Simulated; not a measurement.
# Tl (P6_3/mmc): scan of the energy under strain

What does a strain cost in Tl (P6_3/mmc)? The task is a scan of the energy under strain, for Tl (P6_3/mmc).

All numbers are computed with the Python package of the program. Level of theory: DFT PBE, plane waves, PAW.

## 1. The system

Symmetry: P6_3/mmc, No. 194, hexagonal system. Conventional cell: a = 3.456 Å, b = 3.456 Å, c = 5.525 Å, α = 90.00°, β = 90.00°, γ = 120.00°. Tl (site symmetry -6m2) is surrounded by 12 Tl at 3.41 to 3.46 Å.

No structure file is read: the coordinates are typed or built in the script.

## 2. The script

tl.py

```python
'''Energy of Tl under rhombohedral strain, ions carried with the cell.'''

import warnings

import dft as az
import matplotlib.pyplot as plt
import numpy as np

vectors0 = np.array([
    [3.456, 0.0, 0.0],
    [-1.728, 2.99298, 0.0],
    [0.0, 0.0, 5.525],
])
sites = [
    ('Tl', [1 / 3, 2 / 3, 0.25]),
    ('Tl', [2 / 3, 1 / 3, 0.75]),
]


def make_crystal(cell):
    crystal = az.Crystal(lattice=az.Lattice.of(cell))
    for symbol, position in sites:
        crystal = crystal.atom(symbol, position)
    return crystal


def main() -> None:
    warnings.simplefilter('ignore', az.DeckWarning)

    # clamped ions: the fractional positions stay as typed
    values = np.linspace(-0.05, 0.05, 5)
    energies = []
    for d in values:
        strain = d / 2 * (np.ones((3, 3)) - np.eye(3))
        cell = vectors0 @ (np.eye(3) + strain)
        model = make_crystal(cell).calculation()
        model = model.functional('pbe').basis(550)
        model = model.occupations('cold', width=0.05)
        model = model.kpoints(12, 12, 6).stress()
        r = model.run().report
        energies.append(r['free_energy_ev'] / len(sites))
        s = r['stress_gpa']
        print(f'd = {d:+.4f}  stress xx yy zz xy (GPa, compression positive): {s[0][0]:8.3f} {s[1][1]:8.3f} {s[2][2]:8.3f} {s[0][1]:8.3f}')
    energies = np.array(energies)

    for value, e in zip(values, energies):
        print(f'strain {value:7.3f}   E - Emin = {1000 * (e - energies.min()):9.3f} meV/atom')
    plt.figure(figsize=(4.5, 3))
    plt.plot(values, 1000 * (energies - energies.min()), 'o-')
    plt.xlabel('strain')
    plt.ylabel('meV/atom')
    plt.tight_layout()
    plt.savefig('strain.png', dpi=100)
    curvature = 2 * np.polyfit(values, energies, 3)[1]
    volume = abs(np.linalg.det(vectors0)) / len(sites)
    print(f'd2E/dd2 over the volume: {curvature / volume * 160.21766:.1f} GPa')


if __name__ == '__main__':
    main()
```

## 3. Running it

On the command line:

```console
$ python tl.py
```

What it wrote:

```text
d = -0.0500  stress xx yy zz xy (GPa, compression positive):    3.152    3.675    3.277    0.303
d = -0.0250  stress xx yy zz xy (GPa, compression positive):    3.476    3.545    2.919    0.186
d = +0.0000  stress xx yy zz xy (GPa, compression positive):    3.634    3.634    2.845    0.000
d = +0.0250  stress xx yy zz xy (GPa, compression positive):    3.571    3.567    2.921   -0.397
d = +0.0500  stress xx yy zz xy (GPa, compression positive):    3.574    3.464    3.243   -0.468
strain  -0.050   E - Emin =     6.778 meV/atom
strain  -0.025   E - Emin =     1.976 meV/atom
strain   0.000   E - Emin =     0.000 meV/atom
strain   0.025   E - Emin =     3.076 meV/atom
strain   0.050   E - Emin =    10.113 meV/atom
d2E/dd2 over the volume: 36.8 GPa
```

It took 99 s on 1 thread of Arm Neoverse V1, shared host; peak memory 0.8 GiB.

## 4. Run by run

One row for each of the 5 runs:

```tsv
run	strain	energy from run 3 (meV/atom)	pressure (GPa)	SCF cycles	CPU time (s)
1	-0.050	6.78	3.37	5	23
2	-0.025	1.98	3.31	5	24
3	0.000	0.00	3.37	5	4.1
4	0.025	3.08	3.35	5	24
5	0.050	10.11	3.43	5	22
```

Energies are free energies F = E - TS of the smeared occupations. 

## 5. What came out

```
                  quantity           value
curvature under the strain        36.8 GPa
             runs compared               5
           range of energy  10.11 meV/atom
      lowest point, strain           0.000
```

The curve has its lowest point inside the range, at 0.000. The ends stand 6.78 and 10.1 meV/atom above it. The curvature is positive, so the cell resists this strain. The cell is under 3.4 GPa, so the curvature isn't a constant at zero stress. The dearest, run 2 (strain -0.025), took some 5.9 times as long as run 3 (strain 0.000). Notes:
- The curvature belongs to this strain pattern and to the cell's stress; it equals a single elastic constant only for simple patterns.
- In a metal a curvature from energy changes of a few meV or less hangs on mesh and smearing, in size and even in sign.
- Spin-orbit coupling, which matters for elements this heavy, is left out.
- The ions keep their fractional positions (clamped ions).
